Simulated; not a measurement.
# KZrN: one candidate of a structure search, part 2 of 3

Where does this trial cell of KZrN go when cell and atoms are let free?

DFT PBE, scalar-relativistic, plane waves, PAW. Earlier steps stand in the parts before.

**3. A loose first relaxation**

The input, input.yaml:

```yaml
crystal:
  lattice:
    - [4.2600588, 0.0, 0.0]
    - [-2.1300294, 3.68931914, 0.0]
    - [0.0, 0.0, 4.2513874]
  atoms:
    - { symbol: K, position: [0.33333333, 0.66666667, 0.5] }
    - { symbol: Zr, position: [0.66666667, 0.33333333, 0.0] }
    - { symbol: "N", position: [0.0, 0.0, 0.5] }
basis:
  ecutwfc: 420
kpoints:
  mp_grid: { grid: [6, 6, 4] }
hamiltonian:
  xc: pbe
scf:
  occupations: { method: gaussian, width: 0.1 }
  lower_state_search: "off"
output:
  forces: true
  stress: true
  eigenvalues: true
relax:
  adjacent_minimum: "off"
  f_tol: 0.04
  max_steps: 70
  cell: { stress_tol: 0.4 }
```

On the command line:

```console
> dft run input.yaml --threads 1 --pin off --max-ram 2560MiB --backend cpu --events-out ev --progress --plain --runs-dir out
```

The log of the run:

```text
Warning: RAYON_NUM_THREADS=1 ignored (pool sized by the plan → 1); use --threads N
Engine: dft, aarch64-unknown-linux-gnu
Pseudopotentials: kind: paw
Pseudopotential: K, paw, valence charge 9, recommended cutoff 420 eV (normal), K.paw
Pseudopotential: Zr, paw, valence charge 12, recommended cutoff 420 eV (normal), Zr.paw
Pseudopotential: N, paw, valence charge 5, recommended cutoff 420 eV (normal), N.paw
Functional definition: PBE
  parameter kappa = 0.804
  parameter beta = 0.06672455060314922
  exchange = pbe_x(kappa = kappa, mu = beta*pi^2/3)
  correlation = pbe_c(beta = beta)
Crystal: 3 atoms, lattice volume = 66.818 Å³
Basis set: ecut = 420 eV, 1317 PW (Γ), exchange–correlation on 60×60×60 points (8 copies of the dense FFT grid, shifted against one another)
Bands: 17, of which v1, the nominal top of the filled ones, is band 13 counted from 1 (12 counted from 0)
Symmetry: 12 space group operations
Space group: P-6m2 (ITA 187), of the structure as read, at distance tolerance 4.1e-5 Å
k-points: 21 of 144 (time reversal used)
Non-local potential: K, projectors of the file, l = 0: 3, l = 1: 2, l = 2: 2
Non-local potential: Zr, projectors of the file, l = 0: 3, l = 1: 2, l = 2: 2, l = 3: 2
Non-local potential: N, projectors of the file, l = 0: 2, l = 1: 2, l = 2: 1
PAW form: soft (Blöchl's): semilocal exchange-correlation on the pseudo side does not see the compensation charge
PAW one-centre angular grid: K, 110 points (default); XC on 64 Gauss nodes
PAW one-centre angular grid: Zr, 590 points (default); XC on 64 Gauss nodes
PAW one-centre angular grid: N, 110 points (default); XC on 64 Gauss nodes
Initial density: superposition of atomic densities (neutral atoms: chi_scale 0, normalization atom), corrected by the library's trained network
Initial wavefunctions: pseudopotential atomic-orbital guess
Functional: x = pbe(κ = 0.804, μ = 0.2195149727645171), c = pbe(β = 0.06672455060314922)
SCF iter   1: F=—  HF=-6100.322412 eV  |F-HF|=—  |Δ(HF+E_count)|=         —  Δρ=9.76e-3  dr2=9.62e-2  ethr=1.77e-3  ⟨swp⟩=5.3  Hψ=1736  notcnv=0
preconditioner: auto → Resta (q_TF=auto, 2.331 Å⁻¹)  ε∞=6.1  [insulator: Δε(μ)=0.135 eV  Ē_g=8.029 eV  σ=0.100 eV  W_gap=0.52  n_scr=20 (ndim 8)  ℏωp=18.2 eV  f_vac=0.000  D(μ)=2.05/eV (n_scr^D=20)  ε∞_Penn≈6.1]
SCF iter   2: F=—  HF=-6100.310954 eV  |F-HF|=—  |Δ(HF+E_count)|=   1.15e-2  Δρ=4.35e-3  dr2=1.89e-2  ethr=3.70e-4  ⟨swp⟩=1.0  Hψ=525  notcnv=0
preconditioner: auto → Kerker (q_TF=auto, 2.331 Å⁻¹)  [metal: Δε(μ)=0.135 eV  Ē_g=8.019 eV  σ=0.100 eV  W_gap=0.50  n_scr=20 (ndim 8)  ℏωp=18.2 eV  f_vac=0.000  D(μ)=2.01/eV (n_scr^D=20)]
SCF iter   3: F=—  HF=-6100.308707 eV  |F-HF|=—  |Δ(HF+E_count)|=   2.25e-3  Δρ=1.14e-3  dr2=1.40e-3  ethr=7.25e-5  ⟨swp⟩=1.9  Hψ=391  notcnv=0
SCF iter   4: F=—  HF=-6100.308584 eV  |F-HF|=—  |Δ(HF+E_count)|=   1.23e-4  Δρ=2.52e-4  dr2=5.84e-5  ethr=5.39e-6  ⟨swp⟩=2.3  Hψ=490  notcnv=0
SCF iter   5: F=—  HF=-6100.308527 eV  |F-HF|=—  |Δ(HF+E_count)|=   5.69e-5  Δρ=5.95e-5  dr2=2.43e-6  ethr=2.25e-7  ⟨swp⟩=2.8  Hψ=584  notcnv=0
SCF iter   6: F=—  HF=-6100.308528 eV  |F-HF|=—  |Δ(HF+E_count)|=   8.47e-7  Δρ=1.39e-5  dr2=1.53e-7  ethr=9.35e-9  ⟨swp⟩=2.2  Hψ=531  notcnv=0
SCF iter   7: F=-6100.308528 eV  HF=-6100.308528 eV  |F-HF|=8.08e-9  |Δ(HF+E_count)|=   5.32e-8  Δρ=3.89e-6  dr2=2.22e-8  ethr=3.85e-10  ⟨swp⟩=3.9  Hψ=1135  notcnv=0
SCF 1 converged in 7 iterations: F = -6100.308528 eV  dr2 = 2.22e-8
relax step   1: F+E_penalty+E_count = -6100.30852829 eV  Δ(F+E_penalty+E_count) = +0.000e0 eV  max|allowed force component| = 1.727e-16 eV/Å  Δτ_max = 0.0000 Å  P = -6.039 GPa  Ω = 66.818 Å³  (7 SCF iters, dr2 threshold 1.00e-7 eV, accepted)
Crystal: 3 atoms, lattice volume = 61.531 Å³
Basis set: ecut = 420 eV, 1195 PW (Γ), exchange–correlation on 60×60×60 points (8 copies of the dense FFT grid, shifted against one another)
Initial density: handed on by an earlier stage of this run
Initial wavefunctions: those handed on with the density
iter 1 solved again at ethr=7.80e-5 eV; its pass at ethr=3.10e-3 eV (dr2=2.03e-2 eV) is discarded
SCF iter   1: F=—  HF=-6100.534328 eV  |F-HF|=—  |Δ(HF+E_count)|=         —  Δρ=4.48e-3  dr2=2.06e-2  ethr=7.80e-5  ⟨swp⟩=1.0  Hψ=2117  notcnv=0
preconditioner: auto → Resta (q_TF=auto, 2.363 Å⁻¹)  ε∞=6.3  [insulator: Δε(μ)=0.123 eV  Ē_g=8.232 eV  σ=0.100 eV  W_gap=0.58  n_scr=20 (ndim 8)  ℏωp=18.9 eV  f_vac=0.000  D(μ)=1.73/eV (n_scr^D=8)  ε∞_Penn≈6.3]
SCF iter   2: F=—  HF=-6100.532786 eV  |F-HF|=—  |Δ(HF+E_count)|=   1.54e-3  Δρ=2.07e-3  dr2=3.98e-3  ethr=7.80e-5  ⟨swp⟩=1.1  Hψ=360  notcnv=0
SCF iter   3: F=—  HF=-6100.532566 eV  |F-HF|=—  |Δ(HF+E_count)|=   2.20e-4  Δρ=3.41e-4  dr2=6.51e-5  ethr=1.53e-5  ⟨swp⟩=1.9  Hψ=388  notcnv=0
SCF iter   4: F=—  HF=-6100.532542 eV  |F-HF|=—  |Δ(HF+E_count)|=   2.41e-5  Δρ=6.85e-5  dr2=3.10e-6  ethr=2.50e-7  ⟨swp⟩=2.6  Hψ=583  notcnv=0
iter 5 did not close the SCF: its close was put off for the readings that it lacked (scf_convergence_deferred on its scf_iter line)
SCF iter   5: F=-6100.532543 eV  HF=-6100.532543 eV  |F-HF|=1.24e-8  |Δ(HF+E_count)|=   1.20e-6  Δρ=1.38e-5  dr2=1.13e-7  ethr=1.19e-8  ⟨swp⟩=2.1  Hψ=499  notcnv=0
SCF iter   6: F=-6100.532543 eV  HF=-6100.532543 eV  |F-HF|=1.94e-10  |Δ(HF+E_count)|=   2.69e-8  Δρ=2.94e-6  dr2=6.35e-9  ethr=4.35e-10  ⟨swp⟩=2.0  Hψ=1220  notcnv=0
SCF 2 converged in 6 iterations: F = -6100.532543 eV  dr2 = 6.35e-9
relax step   2: F+E_penalty+E_count = -6100.53254333 eV  Δ(F+E_penalty+E_count) = -2.240e-1 eV  max|allowed force component| = 1.634e-16 eV/Å  Δτ_max = 0.0000 Å  P = -4.018 GPa  Ω = 61.531 Å³  energy of the carried Pulay correction = +4.654e-3 eV  (6 SCF iters, dr2 threshold 3.00e-7 eV, accepted)
Crystal: 3 atoms, lattice volume = 57.650 Å³
Basis set: ecut = 420 eV, 1147 PW (Γ), exchange–correlation on 60×60×60 points (8 copies of the dense FFT grid, shifted against one another)
iter 1 solved again at ethr=1.69e-4 eV; its pass at ethr=3.10e-3 eV (dr2=4.40e-2 eV) is discarded
SCF iter   1: F=—  HF=-6100.681969 eV  |F-HF|=—  |Δ(HF+E_count)|=         —  Δρ=6.53e-3  dr2=4.47e-2  ethr=1.69e-4  ⟨swp⟩=1.0  Hψ=2120  notcnv=0
preconditioner: auto → none  [metal: Δε(μ)=0.014 eV  Ē_g=8.484 eV  σ=0.100 eV  W_gap=0.08  n_scr=8 (ndim 8)  ℏωp=19.6 eV  f_vac=0.000  D(μ)=1.62/eV (n_scr^D=8)]
SCF iter   2: F=—  HF=-6100.675200 eV  |F-HF|=—  |Δ(HF+E_count)|=   6.77e-3  Δρ=1.97e-3  dr2=2.74e-3  ethr=1.69e-4  ⟨swp⟩=2.0  Hψ=387  notcnv=0
SCF iter   3: F=—  HF=-6100.675052 eV  |F-HF|=—  |Δ(HF+E_count)|=   1.47e-4  Δρ=7.52e-4  dr2=2.57e-4  ethr=1.05e-5  ⟨swp⟩=1.9  Hψ=375  notcnv=0
SCF iter   4: F=—  HF=-6100.675061 eV  |F-HF|=—  |Δ(HF+E_count)|=   8.54e-6  Δρ=2.20e-4  dr2=1.16e-5  ethr=9.87e-7  ⟨swp⟩=2.1  Hψ=441  notcnv=0
SCF iter   5: F=—  HF=-6100.675077 eV  |F-HF|=—  |Δ(HF+E_count)|=   1.58e-5  Δρ=5.82e-5  dr2=1.85e-6  ethr=4.44e-8  ⟨swp⟩=2.0  Hψ=592  notcnv=0
SCF iter   6: F=-6100.675077 eV  HF=-6100.675077 eV  |F-HF|=1.32e-8  |Δ(HF+E_count)|=   4.06e-7  Δρ=7.32e-6  dr2=1.40e-8  ethr=1.15e-9  ⟨swp⟩=5.1  Hψ=1675  notcnv=0
SCF 3 converged in 6 iterations: F = -6100.675077 eV  dr2 = 1.40e-8
relax step   3: F+E_penalty+E_count = -6100.67507701 eV  Δ(F+E_penalty+E_count) = -1.425e-1 eV  max|allowed force component| = 1.604e-16 eV/Å  Δτ_max = 0.0000 Å  P = -2.172 GPa  Ω = 57.650 Å³  energy of the carried Pulay correction = +8.283e-3 eV  (6 SCF iters, dr2 threshold 3.00e-7 eV, accepted)
Crystal: 3 atoms, lattice volume = 54.557 Å³
Basis set: ecut = 420 eV, 1027 PW (Γ), exchange–correlation on 60×60×60 points (8 copies of the dense FFT grid, shifted against one another)
iter 1 solved again at ethr=3.20e-4 eV; its pass at ethr=3.10e-3 eV (dr2=8.32e-2 eV) is discarded
SCF iter   1: F=—  HF=-6100.767631 eV  |F-HF|=—  |Δ(HF+E_count)|=         —  Δρ=9.07e-3  dr2=8.44e-2  ethr=3.20e-4  ⟨swp⟩=1.0  Hψ=2134  notcnv=0
preconditioner: auto → none  [insulator: Δε(μ)=0.098 eV  Ē_g=8.727 eV  σ=0.100 eV  W_gap=0.51  n_scr=8 (ndim 8)  ℏωp=20.1 eV  f_vac=0.000  D(μ)=1.95/eV (n_scr^D=20)  ε∞_Penn≈6.3]
SCF iter   2: F=—  HF=-6100.753157 eV  |F-HF|=—  |Δ(HF+E_count)|=   1.45e-2  Δρ=2.81e-3  dr2=5.32e-3  ethr=3.20e-4  ⟨swp⟩=2.0  Hψ=422  notcnv=0
SCF iter   3: F=—  HF=-6100.752566 eV  |F-HF|=—  |Δ(HF+E_count)|=   5.91e-4  Δρ=1.03e-3  dr2=5.53e-4  ethr=2.05e-5  ⟨swp⟩=1.9  Hψ=387  notcnv=0
SCF iter   4: F=—  HF=-6100.752610 eV  |F-HF|=—  |Δ(HF+E_count)|=   4.46e-5  Δρ=3.02e-4  dr2=2.04e-5  ethr=2.13e-6  ⟨swp⟩=2.0  Hψ=406  notcnv=0
SCF iter   5: F=—  HF=-6100.752578 eV  |F-HF|=—  |Δ(HF+E_count)|=   3.23e-5  Δρ=7.81e-5  dr2=2.77e-6  ethr=7.83e-8  ⟨swp⟩=2.0  Hψ=528  notcnv=0
SCF iter   6: F=-6100.752579 eV  HF=-6100.752579 eV  |F-HF|=3.03e-8  |Δ(HF+E_count)|=   7.58e-7  Δρ=1.12e-5  dr2=2.76e-8  ethr=1.15e-9  ⟨swp⟩=3.0  Hψ=1504  notcnv=0
SCF 4 converged in 6 iterations: F = -6100.752579 eV  dr2 = 2.76e-8
relax step   4: F+E_penalty+E_count = -6100.75257891 eV  Δ(F+E_penalty+E_count) = -7.750e-2 eV  max|allowed force component| = 1.604e-16 eV/Å  Δτ_max = 0.0000 Å  P = -0.489 GPa  Ω = 54.557 Å³  energy of the carried Pulay correction = +1.131e-2 eV  (6 SCF iters, dr2 threshold 3.00e-7 eV, accepted)
Crystal: 3 atoms, lattice volume = 53.202 Å³
Basis set: ecut = 420 eV, 1025 PW (Γ), exchange–correlation on 60×60×60 points (8 copies of the dense FFT grid, shifted against one another)
iter 1 solved again at ethr=1.27e-4 eV; its pass at ethr=3.10e-3 eV (dr2=3.29e-2 eV) is discarded
SCF iter   1: F=—  HF=-6100.767243 eV  |F-HF|=—  |Δ(HF+E_count)|=         —  Δρ=5.89e-3  dr2=3.33e-2  ethr=1.27e-4  ⟨swp⟩=1.0  Hψ=2138  notcnv=0
preconditioner: auto → none  [metal: Δε(μ)=0.059 eV  Ē_g=8.903 eV  σ=0.100 eV  W_gap=0.32  n_scr=8 (ndim 8)  ℏωp=20.4 eV  f_vac=0.000  D(μ)=2.29/eV (n_scr^D=20)]
SCF iter   2: F=—  HF=-6100.761202 eV  |F-HF|=—  |Δ(HF+E_count)|=   6.04e-3  Δρ=1.86e-3  dr2=2.19e-3  ethr=1.27e-4  ⟨swp⟩=2.2  Hψ=425  notcnv=0
SCF iter   3: F=—  HF=-6100.760899 eV  |F-HF|=—  |Δ(HF+E_count)|=   3.03e-4  Δρ=6.92e-4  dr2=2.31e-4  ethr=8.41e-6  ⟨swp⟩=2.1  Hψ=432  notcnv=0
SCF iter   4: F=—  HF=-6100.760861 eV  |F-HF|=—  |Δ(HF+E_count)|=   3.74e-5  Δρ=3.01e-4  dr2=3.53e-5  ethr=8.90e-7  ⟨swp⟩=1.8  Hψ=385  notcnv=0
SCF iter   5: F=—  HF=-6100.760870 eV  |F-HF|=—  |Δ(HF+E_count)|=   8.66e-6  Δρ=7.11e-5  dr2=1.90e-6  ethr=1.36e-7  ⟨swp⟩=2.1  Hψ=413  notcnv=0
SCF iter   6: F=-6100.760871 eV  HF=-6100.760871 eV  |F-HF|=2.16e-8  |Δ(HF+E_count)|=   6.03e-7  Δρ=9.66e-6  dr2=2.18e-8  ethr=1.15e-9  ⟨swp⟩=5.1  Hψ=1656  notcnv=0
SCF 5 converged in 6 iterations: F = -6100.760871 eV  dr2 = 2.18e-8
relax step   5: F+E_penalty+E_count = -6100.76087055 eV  Δ(F+E_penalty+E_count) = -8.292e-3 eV  max|allowed force component| = 1.604e-16 eV/Å  Δτ_max = 0.0000 Å  P = +0.302 GPa  Ω = 53.202 Å³  energy of the carried Pulay correction = +1.266e-2 eV  (6 SCF iters, dr2 threshold 3.00e-7 eV, accepted)
Crystal: 3 atoms, lattice volume = 53.640 Å³
iter 1 solved again at ethr=6.67e-6 eV; its pass at ethr=3.10e-3 eV (dr2=1.73e-3 eV) is discarded
SCF iter   1: F=—  HF=-6100.761746 eV  |F-HF|=—  |Δ(HF+E_count)|=         —  Δρ=1.35e-3  dr2=1.77e-3  ethr=6.67e-6  ⟨swp⟩=2.0  Hψ=2037  notcnv=0
preconditioner: auto → none  [metal: Δε(μ)=0.092 eV  Ē_g=8.943 eV  σ=0.100 eV  W_gap=0.48  n_scr=8 (ndim 8)  ℏωp=20.3 eV  f_vac=0.000  D(μ)=1.79/eV (n_scr^D=8)]
SCF iter   2: F=—  HF=-6100.761394 eV  |F-HF|=—  |Δ(HF+E_count)|=   3.52e-4  Δρ=4.21e-4  dr2=1.00e-4  ethr=6.67e-6  ⟨swp⟩=2.5  Hψ=511  notcnv=0
SCF iter   3: F=—  HF=-6100.761321 eV  |F-HF|=—  |Δ(HF+E_count)|=   7.25e-5  Δρ=1.60e-4  dr2=1.16e-5  ethr=3.87e-7  ⟨swp⟩=2.2  Hψ=571  notcnv=0
SCF iter   4: F=—  HF=-6100.761323 eV  |F-HF|=—  |Δ(HF+E_count)|=   1.32e-6  Δρ=7.55e-5  dr2=2.35e-6  ethr=4.47e-8  ⟨swp⟩=1.8  Hψ=384  notcnv=0
iter 5 did not close the SCF: its close was put off for the readings that it lacked (scf_convergence_deferred on its scf_iter line)
SCF iter   5: F=-6100.761323 eV  HF=-6100.761323 eV  |F-HF|=7.41e-9  |Δ(HF+E_count)|=   4.71e-7  Δρ=1.79e-5  dr2=1.15e-7  ethr=9.04e-9  ⟨swp⟩=2.0  Hψ=396  notcnv=0
SCF iter   6: F=-6100.761323 eV  HF=-6100.761323 eV  |F-HF|=8.23e-10  |Δ(HF+E_count)|=   4.36e-8  Δρ=2.33e-6  dr2=1.58e-9  ethr=4.43e-10  ⟨swp⟩=2.5  Hψ=1320  notcnv=0
SCF 6 converged in 6 iterations: F = -6100.761323 eV  dr2 = 1.58e-9
relax step   6: F+E_penalty+E_count = -6100.76132328 eV  Δ(F+E_penalty+E_count) = -4.527e-4 eV  max|allowed force component| = 1.881e-16 eV/Å  Δτ_max = 0.0000 Å  P = -0.043 GPa  Ω = 53.640 Å³  energy of the carried Pulay correction = +1.221e-2 eV  (6 SCF iters, dr2 threshold 3.00e-7 eV, accepted)
Basis set: ecut = 420 eV, 1025 PW (Γ), exchange–correlation on 60×60×48 points (8 copies of the dense FFT grid, shifted against one another)
Initial wavefunctions: pseudopotential atomic-orbital guess (no wavefunctions were taken with the density)
iter 1 solved again at ethr=1.91e-7 eV; its pass at ethr=3.10e-3 eV (dr2=4.96e-5 eV) is discarded
SCF iter   1: F=—  HF=-6100.757139 eV  |F-HF|=—  |Δ(HF+E_count)|=         —  Δρ=3.22e-4  dr2=1.01e-5  ethr=1.91e-7  ⟨swp⟩=3.5  Hψ=2771  notcnv=0
preconditioner: auto → none  [metal: Δε(μ)=0.090 eV  Ē_g=8.928 eV  σ=0.100 eV  W_gap=0.47  n_scr=8 (ndim 8)  ℏωp=20.3 eV  f_vac=0.000  D(μ)=1.88/eV (n_scr^D=20)]
SCF iter   2: F=—  HF=-6100.757083 eV  |F-HF|=—  |Δ(HF+E_count)|=   5.60e-5  Δρ=1.51e-4  dr2=1.34e-6  ethr=3.88e-8  ⟨swp⟩=2.0  Hψ=449  notcnv=0
SCF iter   3: F=—  HF=-6100.757094 eV  |F-HF|=—  |Δ(HF+E_count)|=   1.06e-5  Δρ=2.97e-5  dr2=1.67e-7  ethr=5.14e-9  ⟨swp⟩=2.0  Hψ=519  notcnv=0
SCF iter   4: F=—  HF=-6100.757094 eV  |F-HF|=—  |Δ(HF+E_count)|=   2.77e-7  Δρ=6.94e-6  dr2=1.79e-8  ethr=6.41e-10  ⟨swp⟩=2.0  Hψ=536  notcnv=0
iter 5 did not close the SCF: its close was put off for the readings that it lacked (scf_convergence_deferred on its scf_iter line)
SCF iter   5: F=-6100.757094 eV  HF=-6100.757094 eV  |F-HF|=5.88e-10  |Δ(HF+E_count)|=   7.21e-9  Δρ=1.59e-6  dr2=4.54e-10  ethr=6.90e-11  ⟨swp⟩=2.0  Hψ=446  notcnv=0
SCF iter   6: F=-6100.757094 eV  HF=-6100.757094 eV  |F-HF|=6.91e-11  |Δ(HF+E_count)|=  6.50e-10  Δρ=4.78e-7  dr2=3.50e-11  ethr=1.74e-12  ⟨swp⟩=2.0  Hψ=1081  notcnv=0
SCF 7 converged in 6 iterations: F = -6100.757094 eV  dr2 = 3.50e-11
relax step   7: F+E_penalty+E_count = -6100.75709420 eV  Δ(F+E_penalty+E_count) = +4.229e-3 eV  max|allowed force component| = 1.881e-16 eV/Å  Δτ_max = 0.0000 Å  P = -0.179 GPa  Ω = 53.640 Å³  stress off target by 1.84e-1 GPa  SCF on the basis re-selected at this cell (its energy is not comparable with the rows above)  (6 SCF iters)
basis re-selected at this cell: Δ(F+E_penalty+E_count) = +4.229e-3 eV, ΔP = -0.136 GPa vs the last step (what re-selecting the basis moved, of the pressure what is left beyond the Pulay correction that the steps carried, after the strain that the cell walked since its last selection, with what the two solves' SCF thresholds leave and, on support functions, any second-order correction that the steps lacked; it is no measure of the basis error at this ecutwfc). The dense FFT grid was sized anew with the basis: this SCF ran on 30×30×24 points, the steps before it on 30×30×30, so part of this shift can come from that change (see relax.cell in the input reference). This SCF's stress stands 1.84e-1 GPa from its target on what of the cell is left free (relax.cell.stress_tol is 4.00e-1 GPa) and its largest allowed force component is 1.88e-16 eV/Å (relax.f_tol is 4.00e-2 eV/Å): within both
SCF converged after 6 iterations
Free energy (F): -6100.757094 eV
Harris-Foulkes:  -6100.757094 eV  (|F-HF|=6.91e-11)
Internal energy: -6100.747686 eV  (E = F + TS)
E sigma→0 (E₀):  -6100.752390 eV
Entropy (-TS):   -0.009409 eV (-3.136 meV/atom)
Fermi energy:    11.298323 eV
--- Per-component energies (eV) ---
  E_band       = -166.882946
  E_kinetic    = 712.683195
  E_local      = -1240.024531  (includes V_loc(G=0)·N_el)
  E_nonlocal   = 141.873020
  E_hartree    = 388.245291
  E_xc         = -354.923402
  E_vxc        = -429.702600  (∫ρ·V_xc dr)
  E_paw        = -3862.900742  (= ΣΔE_a)
  E_vpaw       = -128.202739  (= ΣTr[D̂ρ^β])
  E_aug_tail   = 0.000109  (compensation charges beyond the density's cutoff)
  E_ewald      = -1885.700627
  E_smearing   = -0.009409  (= −TS)
  E_closure    = 0.000000  (closes the sum)
  Σ components = -6100.757094   (vs F -6100.757094, Δ=0.00e0)
--- Forces (eV/Å), atoms counted from 1 ---
  atom   1  K      0.00000000     0.00000000     0.00000000
  atom   2  Zr     0.00000000    -0.00000000     0.00000000
  atom   3  N      0.00000000    -0.00000000     0.00000000
  max |Σ_I F_I| component: 3.70e-17 eV/Å
--- Stress (GPa, compression-positive) ---
       -0.184341       0.000000       0.000000
       -0.000000      -0.184341       0.000000
        0.000000       0.000000      -0.169536
  P = ⅓ Tr σ = -0.1794 GPa (-1.794 kbar)
--- Band table (eV; the first three rows and the last of 21) ---
  k-point 0: bands = ["-39.1668", "-19.0980", "-17.1690", "-17.1690", "-17.0454", "-2.7747", "-2.7747", "-2.6274", "-1.8779", "8.5609", "8.5609", "9.0428", "9.9523", "10.2192", "12.1566", "12.1566", "12.2582"]
  k-point 1: bands = ["-39.1602", "-19.1112", "-17.1580", "-17.1580", "-17.0874", "-3.0090", "-2.7464", "-2.7464", "-1.6942", "8.2829", "8.3693", "8.3693", "10.7364", "11.2491", "11.2491", "12.1504", "12.6462"]
  k-point 2: bands = ["-39.1536", "-19.1271", "-17.1470", "-17.1470", "-17.1247", "-3.3419", "-2.7184", "-2.7184", "-1.5281", "7.6200", "8.2491", "8.2491", "10.5210", "10.5210", "12.7265", "12.9142", "12.9142"]
  k-point 20: bands = ["-39.1508", "-19.0146", "-17.2328", "-17.1881", "-17.1792", "-3.9193", "-3.1931", "-2.8586", "-0.1318", "7.7576", "8.1051", "9.8772", "11.7899", "11.8948", "11.9249", "12.6792", "13.2337"]
--- Relaxed structure (6 steps of the walk, 6 accepted, 1 SCFs on fresh bases) ---
  F+E_penalty+E_count = -6100.75709420 eV   max|allowed force component| = 1.881e-16 eV/Å   (the final SCF, on the basis selected at the relaxed cell)
  cell:  # Å, volume = 53.6403 Å³
    - [4.178541728448485, 0.0, 0.0]
    - [-2.0892708642242424, 3.6187232876097255, 0.0]
    - [0.0, 0.0, 3.54740854814932]
  atoms:
    - { symbol: K, position: [0.3333333333333333, 0.6666666666666666, 0.49999999999999994] }
    - { symbol: Zr, position: [0.6666666666666666, 0.3333333333333333, 0.0] }
    - { symbol: N, position: [1.1146332901404064e-33, 2.7667513474887058e-33, 0.49999999999999994] }
```

Run time: 16 s. Hardware: 1 thread of Arm Neoverse V2, shared host; peak memory 0.34 GiB.

The steps of the relaxation:

| step | E - E(step 1) (eV/cell) | largest force component (eV/Å) | pressure (GPa) | volume (Å³) |
| --- | --- | --- | --- | --- |
| 1 | 0.0000 | 0.0000 | -6.04 | 66.82 |
| 2 | -0.2240 | 0.0000 | -4.02 | 61.53 |
| 3 | -0.3665 | 0.0000 | -2.17 | 57.65 |
| 4 | -0.4441 | 0.0000 | -0.49 | 54.56 |
| 5 | -0.4523 | 0.0000 | 0.30 | 53.20 |
| 6 | -0.4528 | 0.0000 | -0.04 | 53.64 |
| 7 | -0.4486 | 0.0000 | -0.18 | 53.64 |

Step 1 is the start. Step 7 repeats the geometry before it on a plane-wave basis chosen anew for that cell, so its energy need not be comparable with the rows above.

|  | before | after | change |
| --- | --- | --- | --- |
| a (Å) | 4.260 | 4.179 | -1.9 % |
| b (Å) | 4.260 | 4.179 | -1.9 % |
| c (Å) | 4.251 | 3.547 | -16.6 % |
| volume (Å³/atom) | 22.27 | 17.88 | -19.7 % |
| shortest distance (Å) | 2.460 | 2.412 | -1.9 % |
| space group (0.01 Å) | P-6m2 | P-6m2 | same |

The run keeps the 12 symmetry operations of the start, so it could not have lowered the symmetry.

(Continued in part 3 of 3.)
